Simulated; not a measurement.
# TiO2: a normal mode against strain, part 2 of 2

Aim: map the energy of TiO2 (R-3m, No. 166; 3 atoms in the cell) over two coordinates, and find its wells, ridges and stiffness.

DFT PBE+D3(BJ), scalar-relativistic, plane waves, PAW. Earlier steps stand in the parts before.

## Step 7: Grid point (0.000 Å, −3.5 %)

input.yaml

```yaml
crystal:
  lattice:
    - [1.4341852662, 0.8580593258, 4.8692561771]
    - [-1.4341852662, 0.8580593258, 4.8692561771]
    - [0.0, -1.716118652, 4.869256177]
  atoms:
    - { symbol: Ti, position: [0.0, 0.0, 0.0] }
    - { symbol: O, position: [0.6004139744, 0.6004139744, 0.6004139744] }
    - { symbol: O, position: [0.3995860256, 0.3995860256, 0.3995860256] }
basis:
  ecutwfc: 520.0
kpoints:
  mp_grid: { grid: [12, 12, 12] }
hamiltonian:
  xc: pbe
  pseudopotentials: { kind: paw, paw: { folder: soft_1 } }
  dispersion: d3bj
scf:
  occupations: { method: gaussian, width: 0.05 }
output:
  forces: true
  stress: true
  eigenvalues: true
```

Run with:

```bash
$ dft run input.yaml --threads 1 --pin off --max-ram 2048MiB --backend cpu --events-out ev --progress --plain --runs-dir out
```

Log:

```text
Warning: RAYON_NUM_THREADS=1 ignored (pool sized by the plan → 1); use --threads N
basis.fft_grid_basis auto: the FFT boxes are laid along the combinations [[1, -1, 0], [1, 0, -1], [1, 0, 0]] of the cell's own vectors, 2.868, 2.947 and 5.148 Å long. The dense box has 24×24×40 points. Along the cell's own vectors, as sized, it would have 40×40×40, 2.78 times as many. Of the 4 symmetry operations that the crystal satisfies within crystal.symmetry.tolerance (time reversal apart; of a slab, those that keep its plane) the dense box along the cell's own vectors carries 4, and the one as laid loses 2 of those. basis.fft_grid_basis: typed keeps the cell's own vectors: state it where this run's energies or levels are differenced outside the engine with another run's, or held beside a run that keeps those vectors.
Engine: dft, aarch64-unknown-linux-gnu
Pseudopotentials: kind: paw
Pseudopotential: Ti, paw, valence charge 12, recommended cutoff 420 eV (normal), <dir>
Pseudopotential: O, paw, valence charge 6, recommended cutoff 420 eV (normal), <dir>
Functional definition: PBE
  parameter kappa = 0.804
  parameter beta = 0.06672455060314922
  exchange = pbe_x(kappa = kappa, mu = beta*pi^2/3)
  correlation = pbe_c(beta = beta)
Crystal: 3 atoms, lattice volume = 35.953 Å³
Basis set: ecut = 520 eV, 985 PW (Γ), FFT grids on a1−a2, a1−a3, a1, exchange–correlation on 48×48×80 points (8 copies of the dense FFT grid, shifted against one another)
Bands: 16, of which v1, the nominal top of the filled ones, is band 12 counted from 1 (11 counted from 0)
Symmetry: 4 space group operations
Space group: C2/m (ITA 12), of the structure as read, at distance tolerance 3.3e-5 Å
k-points: 476 of 1728
Non-local potential: Ti, projectors of the file, l = 0: 3, l = 1: 2, l = 2: 3, l = 3: 1
Non-local potential: O, projectors of the file, l = 0: 2, l = 1: 2, l = 2: 1
PAW form: soft (Blöchl's): semilocal exchange-correlation on the pseudo side does not see the compensation charge
PAW one-centre angular grid: Ti, 590 points (default); XC on 64 Gauss nodes
PAW one-centre angular grid: O, 110 points (default); XC on 64 Gauss nodes
Initial density: superposition of atomic densities (chi_scale 0.1, normalization cell, long waves kept (reshape's long-wave potential 0.07 eV rms))
Initial wavefunctions: pseudopotential atomic-orbital guess
Functional: x = pbe(κ = 0.804, μ = 0.2195149727645171), c = pbe(β = 0.06672455060314922)
SCF iter   1: F=—  HF=-3639.449657 eV  |F-HF|=—  |Δ(HF+E_count)|=         —  Δρ=5.76e-2  dr2=2.16e0  ethr=3.10e-3  ⟨swp⟩=6.0  Hψ=36902  notcnv=0
preconditioner: auto → none  [insulator: Δε(μ)=2.122 eV  Ē_g=10.110 eV  σ=0.050 eV  W_gap=1.00  n_scr=8 (ndim 8)  ℏωp=24.8 eV  f_vac=0.081  D(μ)=0.00/eV (n_scr^D=0)  ε∞_Penn≈7.0]
SCF iter   2: F=—  HF=-3638.857124 eV  |F-HF|=—  |Δ(HF+E_count)|=   5.93e-1  Δρ=3.54e-2  dr2=4.90e-1  ethr=3.10e-3  ⟨swp⟩=2.7  Hψ=17643  notcnv=0
SCF iter   3: F=—  HF=-3638.945354 eV  |F-HF|=—  |Δ(HF+E_count)|=   8.82e-2  Δρ=4.88e-2  dr2=7.82e-1  ethr=2.04e-3  ⟨swp⟩=2.7  Hψ=14277  notcnv=0
SCF iter   4: F=—  HF=-3638.824662 eV  |F-HF|=—  |Δ(HF+E_count)|=   1.21e-1  Δρ=1.11e-2  dr2=3.02e-2  ethr=2.04e-3  ⟨swp⟩=2.0  Hψ=13421  notcnv=0
SCF iter   5: F=—  HF=-3638.833483 eV  |F-HF|=—  |Δ(HF+E_count)|=   8.82e-3  Δρ=1.12e-3  dr2=3.82e-4  ethr=1.26e-4  ⟨swp⟩=2.0  Hψ=11976  notcnv=0
SCF iter   6: F=—  HF=-3638.833473 eV  |F-HF|=—  |Δ(HF+E_count)|=   1.07e-5  Δρ=2.65e-4  dr2=7.32e-6  ethr=1.59e-6  ⟨swp⟩=2.7  Hψ=13705  notcnv=0
SCF iter   7: F=—  HF=-3638.833477 eV  |F-HF|=—  |Δ(HF+E_count)|=   4.98e-6  Δρ=8.96e-5  dr2=1.77e-6  ethr=3.05e-8  ⟨swp⟩=2.1  Hψ=11604  notcnv=0
SCF iter   8: F=-3638.833478 eV  HF=-3638.833478 eV  |F-HF|=1.41e-8  |Δ(HF+E_count)|=   9.13e-7  Δρ=9.64e-6  dr2=1.28e-8  ethr=4.17e-10  ⟨swp⟩=4.2  Hψ=38653  notcnv=0
SCF 1 converged in 8 iterations: F = -3638.833478 eV  dr2 = 1.28e-8
SCF converged after 8 iterations
Free energy (F): -3638.833478 eV
Harris-Foulkes:  -3638.833478 eV  (|F-HF|=1.41e-8)
Internal energy: -3638.833478 eV  (E = F + TS)
E sigma→0 (E₀):  -3638.833478 eV
Fermi energy:    7.609119 eV
--- Per-component energies (eV) ---
  E_band       = -253.510343
  E_kinetic    = 618.778215
  E_local      = -2276.992647  (includes V_loc(G=0)·N_el)
  E_nonlocal   = 162.510228
  E_hartree    = 914.899155
  E_xc         = -260.971251
  E_vxc        = -330.329798  (∫ρ·V_xc dr)
  E_paw        = -1365.597971  (= ΣΔE_a)
  E_vpaw       = -257.278435  (= ΣTr[D̂ρ^β])
  E_aug_tail   = 0.000402  (compensation charges beyond the density's cutoff)
  E_ewald      = -1430.837212
  E_disp       = -0.622397  (pairwise vdW)
  E_smearing   = -0.000000  (= −TS)
  E_closure    = 0.000000  (closes the sum)
  Σ components = -3638.833478   (vs F -3638.833478, Δ=0.00e0)
--- Forces (eV/Å), atoms counted from 1 ---
  atom   1  Ti     0.00000000     0.00000000     0.00000000
  atom   2  O      0.00000000     0.09784696    -0.48661158
  atom   3  O      0.00000000    -0.09784696     0.48661158
  max |Σ_I F_I| component: 5.55e-17 eV/Å
--- Stress (GPa, compression-positive) ---
       16.378535       0.000000       0.000000
        0.000000       5.482209      -0.836089
        0.000000      -0.836088       4.000120
  P = ⅓ Tr σ = 8.6203 GPa (86.203 kbar)
--- Band table (eV; the first three rows and the last of 476) ---
  k-point 0: bands = ["-50.0174", "-26.3265", "-26.0065", "-25.9793", "-11.5708", "-9.5627", "1.8105", "2.2490", "2.4389", "5.7918", "5.9365", "5.9743", "8.8740", "9.0465", "10.6888", "13.2779"]
  k-point 1: bands = ["-50.0115", "-26.3162", "-26.0561", "-25.9876", "-11.4730", "-9.6168", "1.9225", "2.2318", "2.5104", "5.4033", "5.8277", "6.0313", "8.9993", "9.2103", "10.6662", "13.1022"]
  k-point 2: bands = ["-49.9955", "-26.2901", "-26.1872", "-26.0101", "-11.2078", "-9.7584", "2.2142", "2.2388", "2.7012", "4.5453", "5.5092", "6.2030", "9.2032", "9.5677", "10.5942", "12.7378"]
  k-point 475: bands = ["-50.0174", "-26.3276", "-26.0065", "-25.9793", "-11.4758", "-9.7077", "2.2192", "2.4149", "2.5544", "4.7900", "5.8658", "6.0322", "8.8796", "9.0498", "10.8704", "13.2289"]
```

Run time: 38 s. Hardware: 1 thread of Arm Neoverse N1, shared host; peak memory 0.55 GiB.

That is 64 meV from the zero.

## Step 8: Grid point (0.000 Å, 3.5 %)

Changes to input.yaml since step 7:

```diff
@@ -2,4 +2,4 @@
   lattice:
-    - [1.4341852662, 0.8580593258, 4.8692561771]
-    - [-1.4341852662, 0.8580593258, 4.8692561771]
+    - [1.5382194306, 0.8580593258, 4.8692561771]
+    - [-1.5382194306, 0.8580593258, 4.8692561771]
     - [0.0, -1.716118652, 4.869256177]
```

Run with:

```bash
$ dft run input.yaml --threads 1 --pin off --max-ram 2048MiB --backend cpu --events-out ev --progress --plain --runs-dir out
```

Log:

```text
Warning: RAYON_NUM_THREADS=1 ignored (pool sized by the plan → 1); use --threads N
basis.fft_grid_basis auto: the FFT boxes are laid along the combinations [[1, 0, -1], [0, 1, -1], [0, 0, 1]] of the cell's own vectors, 2.999, 2.999 and 5.163 Å long. The dense box has 24×24×40 points. Along the cell's own vectors, as sized, it would have 40×40×40, 2.78 times as many. basis.fft_grid_basis: typed keeps the cell's own vectors: state it where this run's energies or levels are differenced outside the engine with another run's, or held beside a run that keeps those vectors.
Engine: dft, aarch64-unknown-linux-gnu
Pseudopotentials: kind: paw
Pseudopotential: Ti, paw, valence charge 12, recommended cutoff 420 eV (normal), <dir>
Pseudopotential: O, paw, valence charge 6, recommended cutoff 420 eV (normal), <dir>
Functional definition: PBE
  parameter kappa = 0.804
  parameter beta = 0.06672455060314922
  exchange = pbe_x(kappa = kappa, mu = beta*pi^2/3)
  correlation = pbe_c(beta = beta)
Crystal: 3 atoms, lattice volume = 38.561 Å³
Basis set: ecut = 520 eV, 1049 PW (Γ), FFT grids on a1−a3, a2−a3, a3, exchange–correlation on 48×48×80 points (8 copies of the dense FFT grid, shifted against one another)
Bands: 16, of which v1, the nominal top of the filled ones, is band 12 counted from 1 (11 counted from 0)
Symmetry: 4 space group operations
Space group: C2/m (ITA 12), of the structure as read, at distance tolerance 3.4e-5 Å
k-points: 476 of 1728
Non-local potential: Ti, projectors of the file, l = 0: 3, l = 1: 2, l = 2: 3, l = 3: 1
Non-local potential: O, projectors of the file, l = 0: 2, l = 1: 2, l = 2: 1
PAW form: soft (Blöchl's): semilocal exchange-correlation on the pseudo side does not see the compensation charge
PAW one-centre angular grid: Ti, 590 points (default); XC on 64 Gauss nodes
PAW one-centre angular grid: O, 110 points (default); XC on 64 Gauss nodes
Initial density: superposition of atomic densities (chi_scale 0.1, normalization cell, long waves kept (reshape's long-wave potential 0.07 eV rms))
Initial wavefunctions: pseudopotential atomic-orbital guess
Functional: x = pbe(κ = 0.804, μ = 0.2195149727645171), c = pbe(β = 0.06672455060314922)
SCF iter   1: F=—  HF=-3639.259755 eV  |F-HF|=—  |Δ(HF+E_count)|=         —  Δρ=5.11e-2  dr2=1.70e0  ethr=3.10e-3  ⟨swp⟩=6.0  Hψ=34891  notcnv=0
preconditioner: auto → none  [insulator: Δε(μ)=1.922 eV  Ē_g=9.542 eV  σ=0.050 eV  W_gap=1.00  n_scr=8 (ndim 8)  ℏωp=23.9 eV  f_vac=0.087  D(μ)=0.00/eV (n_scr^D=0)  ε∞_Penn≈7.3]
SCF iter   2: F=—  HF=-3638.845416 eV  |F-HF|=—  |Δ(HF+E_count)|=   4.14e-1  Δρ=3.17e-2  dr2=4.12e-1  ethr=3.10e-3  ⟨swp⟩=2.0  Hψ=16198  notcnv=0
SCF iter   3: F=—  HF=-3638.974064 eV  |F-HF|=—  |Δ(HF+E_count)|=   1.29e-1  Δρ=5.09e-2  dr2=9.65e-1  ethr=1.72e-3  ⟨swp⟩=2.3  Hψ=13838  notcnv=0
SCF iter   4: F=—  HF=-3638.835951 eV  |F-HF|=—  |Δ(HF+E_count)|=   1.38e-1  Δρ=1.09e-2  dr2=3.70e-2  ethr=1.72e-3  ⟨swp⟩=2.4  Hψ=14240  notcnv=0
SCF iter   5: F=—  HF=-3638.843571 eV  |F-HF|=—  |Δ(HF+E_count)|=   7.62e-3  Δρ=1.02e-3  dr2=2.69e-4  ethr=1.54e-4  ⟨swp⟩=2.0  Hψ=11994  notcnv=0
SCF iter   6: F=—  HF=-3638.843692 eV  |F-HF|=—  |Δ(HF+E_count)|=   1.21e-4  Δρ=5.48e-4  dr2=9.43e-5  ethr=1.12e-6  ⟨swp⟩=2.0  Hψ=13512  notcnv=0
SCF iter   7: F=—  HF=-3638.843672 eV  |F-HF|=—  |Δ(HF+E_count)|=   1.98e-5  Δρ=1.54e-4  dr2=8.64e-6  ethr=3.93e-7  ⟨swp⟩=2.9  Hψ=14424  notcnv=0
SCF iter   8: F=-3638.843672 eV  HF=-3638.843672 eV  |F-HF|=3.56e-8  |Δ(HF+E_count)|=   5.83e-7  Δρ=1.93e-5  dr2=8.92e-8  ethr=4.17e-10  ⟨swp⟩=4.3  Hψ=40236  notcnv=0
SCF 1 converged in 8 iterations: F = -3638.843672 eV  dr2 = 8.92e-8
SCF converged after 8 iterations
Free energy (F): -3638.843672 eV
Harris-Foulkes:  -3638.843672 eV  (|F-HF|=3.56e-8)
Internal energy: -3638.843672 eV  (E = F + TS)
E sigma→0 (E₀):  -3638.843672 eV
Fermi energy:    6.759771 eV
--- Per-component energies (eV) ---
  E_band       = -271.307539
  E_kinetic    = 613.039914
  E_local      = -2261.676114  (includes V_loc(G=0)·N_el)
  E_nonlocal   = 161.365786
  E_hartree    = 899.875694
  E_xc         = -259.612930
  E_vxc        = -328.459673  (∫ρ·V_xc dr)
  E_paw        = -1364.266503  (= ΣΔE_a)
  E_vpaw       = -255.341786  (= ΣTr[D̂ρ^β])
  E_aug_tail   = 0.000375  (compensation charges beyond the density's cutoff)
  E_ewald      = -1426.991809
  E_disp       = -0.578084  (pairwise vdW)
  E_smearing   = -0.000000  (= −TS)
  E_closure    = 0.000000  (closes the sum)
  Σ components = -3638.843672   (vs F -3638.843672, Δ=0.00e0)
--- Forces (eV/Å), atoms counted from 1 ---
  atom   1  Ti     0.00000000     0.00000000     0.00000000
  atom   2  O     -0.00000000    -0.01552885     0.39953714
  atom   3  O      0.00000000     0.01552885    -0.39953714
  max |Σ_I F_I| component: 5.55e-17 eV/Å
--- Stress (GPa, compression-positive) ---
      -12.635091      -0.000000      -0.000000
       -0.000000      -4.660095       0.113556
       -0.000000       0.113555      -3.090210
  P = ⅓ Tr σ = -6.7951 GPa (-67.951 kbar)
--- Band table (eV; the first three rows and the last of 476) ---
  k-point 0: bands = ["-51.0815", "-27.3478", "-27.0956", "-27.0773", "-12.0370", "-10.2215", "1.4314", "1.7240", "1.8693", "5.0192", "5.1493", "5.3302", "7.8785", "7.9953", "9.5038", "11.9182"]
  k-point 1: bands = ["-51.0770", "-27.3399", "-27.1149", "-27.1034", "-11.9469", "-10.2713", "1.5379", "1.7968", "1.8479", "4.8026", "4.8555", "5.3964", "8.0541", "8.0931", "9.4781", "11.8718"]
  k-point 2: bands = ["-51.0646", "-27.3188", "-27.2156", "-27.1246", "-11.7003", "-10.4032", "1.8125", "1.8481", "1.9927", "3.9768", "4.5011", "5.5610", "8.2559", "8.4307", "9.3894", "11.5853"]
  k-point 475: bands = ["-51.0815", "-27.3487", "-27.0956", "-27.0773", "-11.9396", "-10.3654", "1.6950", "1.8380", "2.1776", "4.1938", "5.0878", "5.2263", "7.8829", "8.0015", "9.6477", "11.8638"]
```

Run time: 40 s. Hardware: 1 thread of Arm Neoverse N1, shared host; peak memory 0.57 GiB.

On the map this point reads 54 meV.

## Step 9: Point (−0.086 Å, 3.5 %)

Changes to input.yaml since step 8:

```diff
@@ -6,5 +6,5 @@
   atoms:
-    - { symbol: Ti, position: [0.0, 0.0, 0.0] }
-    - { symbol: O, position: [0.6004139744, 0.6004139744, 0.6004139744] }
-    - { symbol: O, position: [0.3995860256, 0.3995860256, 0.3995860256] }
+    - { symbol: Ti, position: [0.0192284732, -0.0192284732, 0.0] }
+    - { symbol: O, position: [0.5716493852, 0.6291785636, 0.6004139744] }
+    - { symbol: O, position: [0.3708214364, 0.4283506148, 0.3995860256] }
 basis:
```

Run with:

```bash
$ dft run input.yaml --threads 1 --pin off --max-ram 2048MiB --backend cpu --events-out ev --progress --plain --runs-dir out
```

Log:

```text
[... 34 lines left out ...]
SCF 1 converged in 8 iterations: F = -3638.849094 eV  dr2 = 4.66e-8
SCF converged after 8 iterations
Free energy (F): -3638.849094 eV
Harris-Foulkes:  -3638.849094 eV  (|F-HF|=3.00e-8)
Internal energy: -3638.849094 eV  (E = F + TS)
E sigma→0 (E₀):  -3638.849094 eV
Fermi energy:    6.788786 eV
--- Per-component energies (eV) ---
  E_band       = -270.991613
  E_kinetic    = 613.988943
  E_local      = -2270.804869  (includes V_loc(G=0)·N_el)
  E_nonlocal   = 161.719285
  E_hartree    = 904.325224
  E_xc         = -259.750836
  E_vxc        = -328.641019  (∫ρ·V_xc dr)
  E_paw        = -1364.617782  (= ΣΔE_a)
  E_vpaw       = -255.903607  (= ΣTr[D̂ρ^β])
  E_aug_tail   = 0.000393  (compensation charges beyond the density's cutoff)
  E_ewald      = -1423.131298
  E_disp       = -0.578154  (pairwise vdW)
  E_smearing   = -0.000000  (= −TS)
  E_closure    = 0.000000  (closes the sum)
  Σ components = -3638.849094   (vs F -3638.849094, Δ=0.00e0)
--- Forces (eV/Å), atoms counted from 1 ---
  atom   1  Ti    -0.05878332     0.00000000     0.00000000
  atom   2  O      0.02939858     0.12652861     0.25177005
  atom   3  O      0.02939858    -0.12652861    -0.25177005
  max |Σ_I F_I| component: 1.38e-5 eV/Å
--- Stress (GPa, compression-positive) ---
       -9.004352       0.000000       0.000000
        0.000000      -3.283278      -1.014495
        0.000000      -1.014495      -1.915805
  P = ⅓ Tr σ = -4.7345 GPa (-47.345 kbar)
--- Band table (eV; the first three rows and the last of 476) ---
  k-point 0: bands = ["-50.9773", "-27.2617", "-27.0149", "-26.9865", "-12.0247", "-10.2677", "1.4101", "1.7785", "1.8996", "4.8174", "4.8505", "5.2667", "8.2705", "8.3025", "9.6144", "12.0338"]
  k-point 1: bands = ["-50.9727", "-27.2540", "-27.0315", "-27.0160", "-11.9356", "-10.3128", "1.5135", "1.7732", "1.9527", "4.3768", "4.9177", "5.3191", "8.0500", "8.6679", "9.5856", "11.9192"]
  k-point 2: bands = ["-50.9602", "-27.2341", "-27.1285", "-27.0424", "-11.6919", "-10.4328", "1.7506", "1.8046", "2.1260", "3.6932", "4.6435", "5.4369", "8.0790", "9.0002", "9.4913", "11.5938"]
  k-point 475: bands = ["-50.9772", "-27.2627", "-27.0149", "-26.9865", "-11.9266", "-10.4094", "1.7146", "1.8688", "2.1477", "4.1646", "4.8887", "4.9510", "8.2646", "8.3149", "9.7578", "11.9617"]
```

Run time: 69 s. Hardware: 1 thread of Arm Neoverse N1, shared host; peak memory 0.66 GiB.

Energy on the map's scale: 48 meV.

## Step 10: The run at (−0.086 Å, −3.5 %)

Changes to input.yaml since step 9:

```diff
@@ -2,4 +2,4 @@
   lattice:
-    - [1.5382194306, 0.8580593258, 4.8692561771]
-    - [-1.5382194306, 0.8580593258, 4.8692561771]
+    - [1.4341852662, 0.8580593258, 4.8692561771]
+    - [-1.4341852662, 0.8580593258, 4.8692561771]
     - [0.0, -1.716118652, 4.869256177]
```

Run with:

```bash
$ dft run input.yaml --threads 1 --pin off --max-ram 2048MiB --backend cpu --events-out ev --progress --plain --runs-dir out
```

Log:

```text
[... 34 lines left out ...]
SCF 1 converged in 8 iterations: F = -3638.782041 eV  dr2 = 9.62e-8
SCF converged after 8 iterations
Free energy (F): -3638.782041 eV
Harris-Foulkes:  -3638.782041 eV  (|F-HF|=5.82e-8)
Internal energy: -3638.782041 eV  (E = F + TS)
E sigma→0 (E₀):  -3638.782041 eV
Fermi energy:    7.643249 eV
--- Per-component energies (eV) ---
  E_band       = -253.125367
  E_kinetic    = 619.742057
  E_local      = -2285.626163  (includes V_loc(G=0)·N_el)
  E_nonlocal   = 162.933544
  E_hartree    = 919.105255
  E_xc         = -261.090216
  E_vxc        = -330.484731  (∫ρ·V_xc dr)
  E_paw        = -1365.984884  (= ΣΔE_a)
  E_vpaw       = -257.890473  (= ΣTr[D̂ρ^β])
  E_aug_tail   = 0.000374  (compensation charges beyond the density's cutoff)
  E_ewald      = -1427.239561
  E_disp       = -0.622447  (pairwise vdW)
  E_smearing   = -0.000000  (= −TS)
  E_closure    = 0.000000  (closes the sum)
  Σ components = -3638.782041   (vs F -3638.782041, Δ=0.00e0)
--- Forces (eV/Å), atoms counted from 1 ---
  atom   1  Ti    -0.86607301     0.00000000     0.00000000
  atom   2  O      0.43302947     0.29843947    -0.70710569
  atom   3  O      0.43302947    -0.29843947     0.70710569
  max |Σ_I F_I| component: 1.41e-5 eV/Å
--- Stress (GPa, compression-positive) ---
       19.623178       0.000000       0.000000
        0.000000       7.737684      -2.553451
        0.000000      -2.553451       5.894051
  P = ⅓ Tr σ = 11.0850 GPa (110.850 kbar)
--- Band table (eV; the first three rows and the last of 476) ---
  k-point 0: bands = ["-49.9144", "-26.2485", "-25.9160", "-25.9057", "-11.5469", "-9.5896", "1.7842", "2.3035", "2.5016", "5.5738", "5.6988", "5.8520", "9.2439", "9.3915", "10.7927", "13.3088"]
  k-point 1: bands = ["-49.9085", "-26.2388", "-25.9673", "-25.9127", "-11.4496", "-9.6395", "1.8946", "2.2585", "2.5938", "5.0951", "5.7666", "5.9470", "9.0503", "9.7470", "10.7700", "13.1346"]
  k-point 2: bands = ["-49.8922", "-26.2176", "-26.0959", "-25.9357", "-11.1859", "-9.7705", "2.1970", "2.2171", "2.7869", "4.3406", "5.5523", "6.0937", "9.0777", "10.0982", "10.7038", "12.7756"]
  k-point 475: bands = ["-49.9144", "-26.2498", "-25.9160", "-25.9057", "-11.4510", "-9.7329", "2.2434", "2.4402", "2.5492", "4.7830", "5.6311", "5.7633", "9.2538", "9.3829", "10.9757", "13.2609"]
```

Wall time 65 s (1 thread of Arm Neoverse N1, shared host); peak memory 0.63 GiB.

On the map this point reads 115 meV.

## Step 11: All points together

15 points were computed, 10 more follow by symmetry. Energies in meV, from the relaxed high-symmetry cell:

```csv
"normal strain along x (%) ↓, amplitude of mode 4 (144 cm⁻¹), largest displacement in the unstrained cell (Å) →",−0.171,−0.086,0.000,0.086,0.171
7.0,167,162,198,162,167
3.5,133,48,54,48,133
0.0,189,24,0,24,189
−3.5,358,115,64,115,358
−7.0,669,355,279,355,669
```

On the same grid, band gap on the k-mesh (eV):

```tsv
normal strain along x (%) ↓, amplitude of mode 4 (144 cm⁻¹), largest displacement in the unstrained cell (Å) →	−0.171	−0.086	0.000	0.086	0.171
7.0	2.70	2.31	2.05	2.31	2.70
3.5	2.85	2.45	2.24	2.45	2.85
0.0	3.02	2.60	2.46	2.60	3.02
−3.5	3.17	2.73	2.53	2.73	3.17
−7.0	3.31	2.85	2.55	2.85	3.31
```

On the same grid, largest force on an atom (eV/Å):

```tsv
normal strain along x (%) ↓, amplitude of mode 4 (144 cm⁻¹), largest displacement in the unstrained cell (Å) →	−0.171	−0.086	0.000	0.086	0.171
7.0	0.63	0.65	0.73	0.65	0.63
3.5	1.35	0.28	0.40	0.28	1.35
0.0	2.12	0.46	0.00	0.46	2.12
−3.5	2.92	0.88	0.50	0.88	2.92
−7.0	3.73	1.58	1.12	1.58	3.73
```

## Step 12: What came out

The summary covers parts 1 to 2.

| quantity | value |
| --- | --- |
| lowest point | (0.000 Å, 0.0 %), 0 meV |
| highest computed point | (−0.171 Å, −7.0 %), 669 meV above the lowest |
| band gap on the k-mesh (eV) | 2.05 at (0.000 Å, 7.0 %) to 3.31 at (−0.171 Å, −7.0 %); 2.46 at the lowest point |
| largest force on an atom (eV/Å) | 0.00 at (0.000 Å, 0.0 %) to 3.73 at (−0.171 Å, −7.0 %); 0.00 at the lowest point |
| time for all points | 15 min on 1 thread, shared host |

What this shows: The lowest computed point is at (0.000 Å, 0.0 %), which is the relaxed high-symmetry cell itself. The grid shows no other well, apart from its symmetry copies. The highest computed point, (−0.171 Å, −7.0 %), lies 669 meV above the lowest. With the other coordinates free, the energies away from the reference would be the same or lower.

These are semilocal Kohn-Sham gaps, which aren't the measured quantity. Such gaps usually fall short of the measured ones.
